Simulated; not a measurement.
TaRu:

```
Ta Ru
1.0
     1.65412   -2.34161    0.00000
     1.65412    2.34161    0.00000
     0.00000    0.00000    4.16242
Ta Ru
1 1
Direct
  0.50000 0.50000 0.50000
  0.00000 0.00000 0.00000
```

The cell comes from a database or a generator and needn't be the stable form of this composition.

| Property | Result |
| --- | --- |
| Program | unnamed code |
| Task | relaxation of cell and atoms |
| Functional | PBE |
| Dispersion | D4 |
| Potentials or basis | built-in PAW |
| Cutoff | 420 eV (not typed: the program's choice for these potentials) |
| k mesh | 10 × 10 × 7 |
| Occupations | fermi-dirac, width 0.05 eV |
| Spin | no spin polarisation |

At the start: volume 16.12 Å³/atom.

Task: Where does the relaxation end?

Result: It ends after 18 steps and the volume is 15.75 Å³/atom (-2.3 %); space group P4/mmm (No. 123, to 0.05 Å).

Step by step:
```csv
step,energy change (eV),largest force (eV/Å),volume (Å³)
1,0.0000,0.0000,32.24
2,-0.0122,0.0000,31.66
3,-0.0128,0.0000,31.60
4,-0.0148,0.0000,31.52
5,-0.0221,0.0000,31.42
6,-0.0392,0.0000,31.28
7,-0.1032,0.0000,31.28
8,-0.1993,0.0000,31.04
9,-0.2908,0.0000,31.07
10,-0.2984,0.0000,31.07
11,-0.3029,0.0000,31.62
12,-0.3070,0.0000,31.23
13,-0.3070,0.0000,31.25
14,-0.3615,0.0000,31.25
15,-0.3804,0.0000,31.41
16,-0.3839,0.0000,31.46
17,-0.3839,0.0000,31.50
18,-0.3841,0.0000,31.50
```

Final structure:
```
Ta Ru
1.0
     2.14457   -2.14507    0.00000
     2.14457    2.14507    0.00000
     0.00000    0.00000    3.42362
Ta Ru
1 1
Direct
  0.50000 0.50000 0.50000
  0.00000 0.00000 0.00000
```

Caveat: the plane-wave basis is chosen anew once the cell has moved, so the energies of steps on either side of that aren't comparable; pairwise dispersion overbinds metals, which lowers pressure and volume.

The PBE+D4 cell relaxation behind this (2 atoms in its input) needed 45 s of wall time on 2 threads of Arm Neoverse V1, with a peak memory of 0.37 GiB. The command was `dft run input.yaml --threads 2 --pin off --max-ram 5632MiB --backend cpu --events-out ev --progress --plain --runs-dir out`. The host was shared with other jobs. The program was a development build.
